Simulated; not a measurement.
# LiIn: energies, forces and stress near the listed structure

Aim: see how energy, forces, stress and gap of LiIn answer to further strains and shifts, swapped elements, other functionals. Nothing is relaxed unless a step says so.

Program: an electronic-structure code. Level of theory: DFT PBE, scalar-relativistic, plane waves, PAW. These are calculated values, not measurements.

1 further run of the same task is left out (set aside as unsound or not needed).

## Step 1: The structure to begin with

Symmetry: Fd-3m, No. 227, cubic system. The conventional cell has a = 6.786 Å, b = 6.786 Å, c = 6.786 Å, α = 90.00°, β = 90.00°, γ = 90.00°. Li (site symmetry -43m) has 4 In at 2.94 Å and 4 Li at 2.94 Å as nearest neighbours. In (site symmetry -43m) is surrounded by 4 In at 2.94 Å and 4 Li at 2.94 Å.

As a file:

```
Li In
1.0
     0.00000    3.39300    3.39300
     3.39300    0.00000    3.39300
     3.39300    3.39300    0.00000
Li In
2 2
Direct
  0.00000 0.00000 0.00000
  0.25000 0.25000 0.25000
  0.50000 0.50000 0.50000
  0.75000 0.75000 0.75000
```

The structure comes from the Crystallography Open Database.

## Step 2: A distortion of lower symmetry

The change: strain xx, yy, zz, yz, xz, xy = +1.5, +1.5, +1.5, -1.0, -1.0, -1.0 %; atoms moved by 0.06 Å root mean square, at most 0.07 Å.

The input, input.yaml:

```yaml
crystal:
  lattice:
    - [-0.06786, 3.41152578, 3.41152578]
    - [3.41152578, -0.06786, 3.41152578]
    - [3.41152578, 3.41152578, -0.06786]
  atoms:
    - { symbol: Li, position: [0.0063556477, 0.0063556477, 0.0063556477] }
    - { symbol: Li, position: [0.2436443523, 0.2436443523, 0.2436443523] }
    - { symbol: In, position: [0.5034239213, 0.5034239213, 0.5034239213] }
    - { symbol: In, position: [0.7465760787, 0.7465760787, 0.7465760787] }
basis:
  ecutwfc: 420
kpoints:
  mp_grid: { grid: [9, 9, 9] }
hamiltonian:
  xc: pbe
scf:
  occupations: { method: gaussian, width: 0.1 }
output:
  forces: true
  stress: true
  eigenvalues: true
```

The log of the run:

```text
Warning: RAYON_NUM_THREADS=1 ignored (pool sized by the plan → 1); use --threads N
Engine: dft, x86_64-unknown-linux-gnu
Pseudopotentials: kind: paw
Pseudopotential: Li, paw, valence charge 3, recommended cutoff 420 eV (normal), Li.paw
Pseudopotential: In, paw, valence charge 13, recommended cutoff 420 eV (normal), In.paw
Functional definition: PBE
  parameter kappa = 0.804
  parameter beta = 0.06672455060314922
  exchange = pbe_x(kappa = kappa, mu = beta*pi^2/3)
  correlation = pbe_c(beta = beta)
Crystal: 4 atoms, lattice volume = 81.779 Å³
Basis set: ecut = 420 eV, 1579 PW (Γ), exchange–correlation on 72×72×72 points (8 copies of the dense FFT grid, shifted against one another)
Bands: 20, of which v1, the nominal top of the filled ones, is band 16 counted from 1 (15 counted from 0)
Symmetry: 12 space group operations
Space group: R-3m (ITA 166), of the structure as read, at distance tolerance 4.3e-5 Å
k-points: 85 of 729
Non-local potential: Li, projectors of the file, l = 0: 3, l = 1: 2, l = 2: 1
Non-local potential: In, projectors of the file, l = 0: 2, l = 1: 2, l = 2: 2, l = 3: 2
PAW form: soft (Blöchl's): semilocal exchange-correlation on the pseudo side does not see the compensation charge
PAW one-centre angular grid: Li, 110 points (default); XC on 64 Gauss nodes
PAW one-centre angular grid: In, 590 points (default); XC on 64 Gauss nodes
Initial density: superposition of atomic densities (neutral atoms: chi_scale 0, normalization atom), corrected by the library's trained network
Initial wavefunctions: pseudopotential atomic-orbital guess
Functional: x = pbe(κ = 0.804, μ = 0.2195149727645171), c = pbe(β = 0.06672455060314922)
SCF iter   1: F=—  HF=-11606.105851 eV  |F-HF|=—  |Δ(HF+E_count)|=         —  Δρ=1.48e-3  dr2=2.98e-3  ethr=1.77e-3  ⟨swp⟩=5.4  Hψ=7956  notcnv=0
preconditioner: auto → Kerker (q_TF=auto, 2.333 Å⁻¹)  [metal: Δε(μ)=0.017 eV  Ē_g=14.132 eV  σ=0.100 eV  W_gap=0.10  n_scr=14 (ndim 8)  ℏωp=21.7 eV  f_vac=0.000  D(μ)=1.21/eV (n_scr^D=8)]
SCF iter   2: F=—  HF=-11606.103548 eV  |F-HF|=—  |Δ(HF+E_count)|=   2.30e-3  Δρ=1.21e-3  dr2=2.12e-3  ethr=9.31e-6  ⟨swp⟩=2.0  Hψ=3321  notcnv=0
SCF iter   3: F=—  HF=-11606.103357 eV  |F-HF|=—  |Δ(HF+E_count)|=   1.91e-4  Δρ=5.03e-4  dr2=5.35e-4  ethr=6.62e-6  ⟨swp⟩=1.3  Hψ=1777  notcnv=0
SCF iter   4: F=—  HF=-11606.103222 eV  |F-HF|=—  |Δ(HF+E_count)|=   1.35e-4  Δρ=2.35e-4  dr2=3.39e-5  ethr=1.67e-6  ⟨swp⟩=2.0  Hψ=2037  notcnv=0
SCF iter   5: F=—  HF=-11606.103208 eV  |F-HF|=—  |Δ(HF+E_count)|=   1.43e-5  Δρ=2.99e-5  dr2=8.96e-7  ethr=1.06e-7  ⟨swp⟩=2.1  Hψ=2739  notcnv=0
SCF iter   6: F=—  HF=-11606.103208 eV  |F-HF|=—  |Δ(HF+E_count)|=   1.46e-7  Δρ=1.25e-5  dr2=1.21e-7  ethr=2.80e-9  ⟨swp⟩=2.6  Hψ=3116  notcnv=0
SCF iter   7: F=-11606.103208 eV  HF=-11606.103208 eV  |F-HF|=1.78e-9  |Δ(HF+E_count)|=   1.63e-8  Δρ=2.14e-6  dr2=5.92e-9  ethr=3.13e-10  ⟨swp⟩=4.3  Hψ=5315  notcnv=0
SCF 1 converged in 7 iterations: F = -11606.103208 eV  dr2 = 5.92e-9
SCF converged after 7 iterations
Free energy (F): -11606.103208 eV
Harris-Foulkes:  -11606.103208 eV  (|F-HF|=1.78e-9)
Internal energy: -11606.097302 eV  (E = F + TS)
E sigma→0 (E₀):  -11606.100255 eV
Entropy (-TS):   -0.005906 eV (-1.477 meV/atom)
Fermi energy:    7.981799 eV
--- Per-component energies (eV) ---
  E_band       = -266.039153
  E_kinetic    = 529.387799
  E_local      = -2771.661135  (includes V_loc(G=0)·N_el)
  E_nonlocal   = 665.246948
  E_hartree    = 1083.872665
  E_xc         = -452.931044
  E_vxc        = -227.450526  (∫ρ·V_xc dr)
  E_paw        = -8349.776311  (= ΣΔE_a)
  E_vpaw       = -629.306277  (= ΣTr[D̂ρ^β])
  E_aug_tail   = 0.000075  (compensation charges beyond the density's cutoff)
  E_ewald      = -2310.236299
  E_smearing   = -0.005906  (= −TS)
  E_closure    = 0.000000  (closes the sum)
  Σ components = -11606.103208   (vs F -11606.103208, Δ=0.00e0)
--- Forces (eV/Å), atoms counted from 1 ---
  atom   1  Li    -0.10228447    -0.10228447    -0.10228447
  atom   2  Li     0.10228447     0.10228447     0.10228447
  atom   3  In    -0.28922505    -0.28922505    -0.28922505
  atom   4  In     0.28922505     0.28922505     0.28922505
  max |Σ_I F_I| component: 0.00e0 eV/Å
--- Stress (GPa, compression-positive) ---
        0.353706       0.875034       0.875034
        0.875034       0.353706       0.875034
        0.875034       0.875034       0.353706
  P = ⅓ Tr σ = 0.3537 GPa (3.537 kbar)
--- Band table (eV; the first three rows and the last of 85) ---
  k-point 0: bands = ["-39.5419", "-39.5243", "-7.2531", "-7.1491", "-7.1491", "-7.1379", "-7.1379", "-6.8296", "-6.8296", "-6.7590", "-6.7525", "-6.7525", "-1.0318", "8.3203", "8.5482", "8.7441", "8.7441", "8.8264", "8.8264", "9.6096"]
  k-point 1: bands = ["-39.5416", "-39.5246", "-7.2590", "-7.1667", "-7.1474", "-7.1260", "-7.1172", "-6.8323", "-6.8322", "-6.7834", "-6.7509", "-6.7313", "-0.9287", "6.7659", "8.1552", "8.1608", "8.5687", "9.5050", "9.9374", "10.5331"]
  k-point 2: bands = ["-39.5408", "-39.5254", "-7.2687", "-7.1803", "-7.1437", "-7.1019", "-7.0973", "-6.8401", "-6.8354", "-6.8059", "-6.7492", "-6.7144", "-0.6261", "5.1037", "7.7204", "7.7328", "8.3056", "9.7198", "9.8808", "11.2432"]
  k-point 84: bands = ["-39.5336", "-39.5325", "-7.2720", "-7.2155", "-7.1875", "-7.0440", "-7.0335", "-6.8764", "-6.8683", "-6.7987", "-6.7171", "-6.6969", "0.7858", "2.4278", "6.0664", "6.8445", "8.2766", "9.3763", "9.4581", "11.7710"]
```

Run time: 7 s. Hardware: 1 thread of an x86-64 CPU, shared host; peak memory 0.48 GiB.

## Step 3: Substitution of an element, cell strained: Li → Cs, first probe

Against the listed cell: Cs takes all sites of Li, and lengths are scaled by 1.258 as a first guess of the size; strain xx, yy, zz, yz, xz, xy = +0.7, +0.7, +0.7, +0.0, +0.0, +0.0 %.

The input, input.yaml:

```yaml
crystal:
  lattice:
    - [0.0, 4.2959344532, 4.2959344532]
    - [4.2959344532, 0.0, 4.2959344532]
    - [4.2959344532, 4.2959344532, 0.0]
  atoms:
    - { symbol: Cs, position: [0.0, 0.0, 0.0] }
    - { symbol: Cs, position: [0.25, 0.25, 0.25] }
    - { symbol: In, position: [0.5, 0.5, 0.5] }
    - { symbol: In, position: [0.75, 0.75, 0.75] }
basis:
  ecutwfc: 420
kpoints:
  mp_grid: { grid: [4, 4, 4] }
hamiltonian:
  xc: pbe
scf:
  occupations: { method: gaussian, width: 0.1 }
output:
  forces: true
  stress: true
  eigenvalues: true
```

The log of the run:

```text
Warning: RAYON_NUM_THREADS=1 ignored (pool sized by the plan → 1); use --threads N
[... 2 set-up lines as earlier in the session ...]
Pseudopotential: Cs, paw, valence charge 9, recommended cutoff 420 eV (normal), Cs.paw
[... 6 set-up lines as earlier in the session ...]
Crystal: 4 atoms, lattice volume = 158.563 Å³
Basis set: ecut = 420 eV, 3119 PW (Γ), exchange–correlation on 90×90×90 points (8 copies of the dense FFT grid, shifted against one another)
Bands: 27, of which v1, the nominal top of the filled ones, is band 22 counted from 1 (21 counted from 0)
Symmetry: 48 space group operations
Space group: Fd-3m (ITA 227), of the structure as read, at distance tolerance 5.4e-5 Å
k-points: 8 of 64
Non-local potential: Cs, projectors of the file, l = 0: 3, l = 1: 2, l = 2: 2, l = 3: 2
[... 2 set-up lines as earlier in the session ...]
PAW one-centre angular grid: Cs, 194 points (default); XC on 64 Gauss nodes
[... 4 set-up lines as earlier in the session ...]
SCF iter   1: F=—  HF=-22537.090287 eV  |F-HF|=—  |Δ(HF+E_count)|=         —  Δρ=1.15e-3  dr2=4.96e-3  ethr=1.77e-3  ⟨swp⟩=8.6  Hψ=1084  notcnv=0
preconditioner: auto → Resta (q_TF=auto, 2.203 Å⁻¹)  ε∞=3.2  [insulator: Δε(μ)=0.100 eV  Ē_g=12.563 eV  σ=0.100 eV  W_gap=0.52  n_scr=26 (ndim 8)  ℏωp=18.7 eV  f_vac=0.000  D(μ)=2.82/eV (n_scr^D=14)  ε∞_Penn≈3.2]
SCF iter   2: F=—  HF=-22537.088469 eV  |F-HF|=—  |Δ(HF+E_count)|=   1.82e-3  Δρ=5.88e-4  dr2=7.92e-4  ethr=1.13e-5  ⟨swp⟩=2.0  Hψ=443  notcnv=0
SCF iter   3: F=—  HF=-22537.088514 eV  |F-HF|=—  |Δ(HF+E_count)|=   4.45e-5  Δρ=2.37e-4  dr2=1.99e-4  ethr=1.80e-6  ⟨swp⟩=2.9  Hψ=381  notcnv=0
SCF iter   4: F=—  HF=-22537.088559 eV  |F-HF|=—  |Δ(HF+E_count)|=   4.52e-5  Δρ=1.08e-4  dr2=1.65e-5  ethr=4.52e-7  ⟨swp⟩=2.0  Hψ=292  notcnv=0
SCF iter   5: F=—  HF=-22537.088601 eV  |F-HF|=—  |Δ(HF+E_count)|=   4.15e-5  Δρ=1.28e-5  dr2=2.15e-7  ethr=3.75e-8  ⟨swp⟩=2.0  Hψ=375  notcnv=0
SCF iter   6: F=-22537.088601 eV  HF=-22537.088601 eV  |F-HF|=7.06e-10  |Δ(HF+E_count)|=   1.36e-7  Δρ=1.86e-6  dr2=4.95e-9  ethr=2.27e-10  ⟨swp⟩=9.1  Hψ=1080  notcnv=0
SCF 1 converged in 6 iterations: F = -22537.088601 eV  dr2 = 4.95e-9
SCF converged after 6 iterations
Free energy (F): -22537.088601 eV
Harris-Foulkes:  -22537.088601 eV  (|F-HF|=7.06e-10)
Internal energy: -22537.074405 eV  (E = F + TS)
E sigma→0 (E₀):  -22537.081503 eV
Entropy (-TS):   -0.014196 eV (-3.549 meV/atom)
Fermi energy:    7.312545 eV
--- Per-component energies (eV) ---
  E_band       = -192.253537
  E_kinetic    = 768.294082
  E_local      = -3100.307037  (includes V_loc(G=0)·N_el)
  E_nonlocal   = 791.758029
  E_hartree    = 1220.038266
  E_xc         = -780.289482
  E_vxc        = -452.586302  (∫ρ·V_xc dr)
  E_paw        = -18437.685735  (= ΣΔE_a)
  E_vpaw       = -639.492792  (= ΣTr[D̂ρ^β])
  E_aug_tail   = 0.000048  (compensation charges beyond the density's cutoff)
  E_ewald      = -2998.882577
  E_smearing   = -0.014196  (= −TS)
  E_closure    = -0.000000  (closes the sum)
  Σ components = -22537.088601   (vs F -22537.088601, Δ=0.00e0)
--- Forces (eV/Å), atoms counted from 1 ---
  atom   1  Cs    -0.00000000     0.00000000    -0.00000000
  atom   2  Cs    -0.00000000     0.00000000    -0.00000000
  atom   3  In     0.00000000    -0.00000000     0.00000000
  atom   4  In    -0.00000000    -0.00000000     0.00000000
  max |Σ_I F_I| component: 2.54e-17 eV/Å
--- Stress (GPa, compression-positive) ---
        0.574096      -0.000000       0.000000
        0.000000       0.574096       0.000000
        0.000000       0.000000       0.574096
  P = ⅓ Tr σ = 0.5741 GPa (5.741 kbar)
--- Band table (eV; the first three rows and the last of 8) ---
  k-point 0: bands = ["-15.6887", "-15.2937", "-7.0062", "-7.0062", "-7.0062", "-6.9956", "-6.9956", "-6.9414", "-6.9414", "-6.9414", "-6.9377", "-6.9377", "-2.7919", "-2.7919", "-2.7919", "-2.0474", "-2.0474", "-2.0474", "1.2561", "4.8300", "7.2540", "7.2540", "7.2540", "8.7957", "8.7957", "8.7957", "8.9725"]
  k-point 1: bands = ["-15.6484", "-15.3365", "-7.0115", "-7.0115", "-7.0007", "-6.9883", "-6.9883", "-6.9482", "-6.9482", "-6.9414", "-6.9319", "-6.9319", "-2.8783", "-2.8576", "-2.8576", "-2.0574", "-1.9728", "-1.9728", "1.7328", "4.0735", "6.8796", "6.8796", "7.4149", "8.8664", "8.8664", "9.3067", "10.0654"]
  k-point 2: bands = ["-15.5921", "-15.3954", "-7.0121", "-7.0121", "-6.9965", "-6.9874", "-6.9874", "-6.9498", "-6.9498", "-6.9397", "-6.9297", "-6.9297", "-3.0025", "-2.9128", "-2.9128", "-1.9891", "-1.9092", "-1.9092", "2.3751", "3.2589", "6.6819", "6.6819", "7.3547", "8.8984", "8.8984", "10.2994", "11.5675"]
  k-point 7: bands = ["-15.4946", "-15.4946", "-7.0157", "-7.0157", "-6.9807", "-6.9807", "-6.9667", "-6.9667", "-6.9583", "-6.9583", "-6.9208", "-6.9208", "-3.1066", "-3.1066", "-2.4468", "-2.4468", "-1.7830", "-1.7830", "2.7788", "2.7788", "6.7324", "6.7324", "9.0441", "9.0441", "9.1676", "9.1676", "10.8858"]
```

It took 2.5 s on 1 thread of an x86-64 CPU, shared host; peak memory 0.46 GiB.

## Step 4: One element swapped, cell strained: Li → Cs

input.yaml, as its differences from that of step 3:

```diff
@@ -13,3 +13,3 @@
 kpoints:
-  mp_grid: { grid: [4, 4, 4] }
+  mp_grid: { grid: [8, 8, 8] }
 hamiltonian:
```

The log of the run:

```text
Warning: RAYON_NUM_THREADS=1 ignored (pool sized by the plan → 1); use --threads N
[... 9 set-up lines as earlier in the session ...]
Crystal: 4 atoms, lattice volume = 158.563 Å³
Basis set: ecut = 420 eV, 3119 PW (Γ), exchange–correlation on 90×90×90 points (8 copies of the dense FFT grid, shifted against one another)
Bands: 27, of which v1, the nominal top of the filled ones, is band 22 counted from 1 (21 counted from 0)
[... 2 set-up lines as earlier in the session ...]
k-points: 29 of 512
[... 8 set-up lines as earlier in the session ...]
SCF iter   1: F=—  HF=-22537.135712 eV  |F-HF|=—  |Δ(HF+E_count)|=         —  Δρ=9.35e-4  dr2=3.16e-3  ethr=1.77e-3  ⟨swp⟩=8.9  Hψ=3875  notcnv=0
preconditioner: auto → Kerker (q_TF=auto, 2.203 Å⁻¹)  [metal: Δε(μ)=0.037 eV  Ē_g=12.558 eV  σ=0.100 eV  W_gap=0.20  n_scr=26 (ndim 8)  ℏωp=18.7 eV  f_vac=0.000  D(μ)=1.02/eV (n_scr^D=0)]
SCF iter   2: F=—  HF=-22537.134883 eV  |F-HF|=—  |Δ(HF+E_count)|=   8.29e-4  Δρ=5.21e-4  dr2=8.89e-4  ethr=7.19e-6  ⟨swp⟩=2.1  Hψ=1652  notcnv=0
SCF iter   3: F=—  HF=-22537.134973 eV  |F-HF|=—  |Δ(HF+E_count)|=   9.01e-5  Δρ=2.73e-4  dr2=3.94e-4  ethr=2.02e-6  ⟨swp⟩=1.7  Hψ=931  notcnv=0
SCF iter   4: F=—  HF=-22537.134947 eV  |F-HF|=—  |Δ(HF+E_count)|=   2.59e-5  Δρ=1.59e-4  dr2=5.16e-5  ethr=8.95e-7  ⟨swp⟩=2.0  Hψ=888  notcnv=0
SCF iter   5: F=—  HF=-22537.134978 eV  |F-HF|=—  |Δ(HF+E_count)|=   3.06e-5  Δρ=2.69e-5  dr2=1.91e-6  ethr=1.17e-7  ⟨swp⟩=2.0  Hψ=1353  notcnv=0
SCF iter   6: F=—  HF=-22537.134978 eV  |F-HF|=—  |Δ(HF+E_count)|=   4.65e-7  Δρ=1.49e-5  dr2=3.60e-7  ethr=4.34e-9  ⟨swp⟩=2.1  Hψ=1088  notcnv=0
SCF iter   7: F=-22537.134978 eV  HF=-22537.134978 eV  |F-HF|=9.35e-9  |Δ(HF+E_count)|=   5.38e-9  Δρ=3.80e-6  dr2=2.57e-8  ethr=2.27e-10  ⟨swp⟩=7.6  Hψ=3663  notcnv=0
SCF 1 converged in 7 iterations: F = -22537.134978 eV  dr2 = 2.57e-8
SCF converged after 7 iterations
Free energy (F): -22537.134978 eV
Harris-Foulkes:  -22537.134978 eV  (|F-HF|=9.35e-9)
Internal energy: -22537.129885 eV  (E = F + TS)
E sigma→0 (E₀):  -22537.132431 eV
Entropy (-TS):   -0.005093 eV (-1.273 meV/atom)
Fermi energy:    7.295274 eV
--- Per-component energies (eV) ---
  E_band       = -192.438416
  E_kinetic    = 768.152013
  E_local      = -3100.130272  (includes V_loc(G=0)·N_el)
  E_nonlocal   = 791.800564
  E_hartree    = 1219.866191
  E_xc         = -780.282788
  E_vxc        = -452.570753  (∫ρ·V_xc dr)
  E_paw        = -18437.653064  (= ΣΔE_a)
  E_vpaw       = -639.431131  (= ΣTr[D̂ρ^β])
  E_aug_tail   = 0.000048  (compensation charges beyond the density's cutoff)
  E_ewald      = -2998.882577
  E_smearing   = -0.005093  (= −TS)
  E_closure    = 0.000000  (closes the sum)
  Σ components = -22537.134978   (vs F -22537.134978, Δ=0.00e0)
--- Forces (eV/Å), atoms counted from 1 ---
  atom   1  Cs     0.00000000     0.00000000    -0.00000000
  atom   2  Cs     0.00000000    -0.00000000     0.00000000
  atom   3  In     0.00000000     0.00000000     0.00000000
  atom   4  In    -0.00000000     0.00000000    -0.00000000
  max |Σ_I F_I| component: 2.31e-17 eV/Å
--- Stress (GPa, compression-positive) ---
        0.613340       0.000000      -0.000000
       -0.000000       0.613340      -0.000000
       -0.000000       0.000000       0.613340
  P = ⅓ Tr σ = 0.6133 GPa (6.133 kbar)
--- Band table (eV; the first three rows and the last of 29) ---
  k-point 0: bands = ["-15.6810", "-15.2859", "-7.0164", "-7.0164", "-7.0164", "-7.0056", "-7.0056", "-6.9515", "-6.9515", "-6.9515", "-6.9477", "-6.9477", "-2.7850", "-2.7850", "-2.7850", "-2.0404", "-2.0404", "-2.0404", "1.2497", "4.8220", "7.2496", "7.2496", "7.2496", "8.7931", "8.7931", "8.7931", "8.9729"]
  k-point 1: bands = ["-15.6702", "-15.2975", "-7.0188", "-7.0188", "-7.0145", "-7.0024", "-7.0024", "-6.9548", "-6.9548", "-6.9519", "-6.9450", "-6.9450", "-2.8057", "-2.8057", "-2.8044", "-2.0543", "-2.0170", "-2.0170", "1.3872", "4.5668", "7.1059", "7.1059", "7.5112", "8.6136", "8.8182", "8.8182", "9.3026"]
  k-point 2: bands = ["-15.6407", "-15.3287", "-7.0216", "-7.0216", "-7.0108", "-6.9983", "-6.9983", "-6.9583", "-6.9583", "-6.9516", "-6.9420", "-6.9420", "-2.8718", "-2.8508", "-2.8508", "-2.0505", "-1.9657", "-1.9657", "1.7269", "4.0664", "6.8758", "6.8758", "7.4109", "8.8642", "8.8642", "9.3032", "10.0655"]
  k-point 28: bands = ["-15.4868", "-15.4868", "-7.0258", "-7.0258", "-6.9908", "-6.9908", "-6.9768", "-6.9768", "-6.9683", "-6.9683", "-6.9309", "-6.9309", "-3.1003", "-3.1003", "-2.4399", "-2.4399", "-1.7756", "-1.7756", "2.7726", "2.7726", "6.7282", "6.7282", "9.0432", "9.0432", "9.1636", "9.1636", "10.8873"]
```

It took 7.1 s on 1 thread of an x86-64 CPU, shared host; peak memory 0.52 GiB.

(Continued in part 2 of 2.)
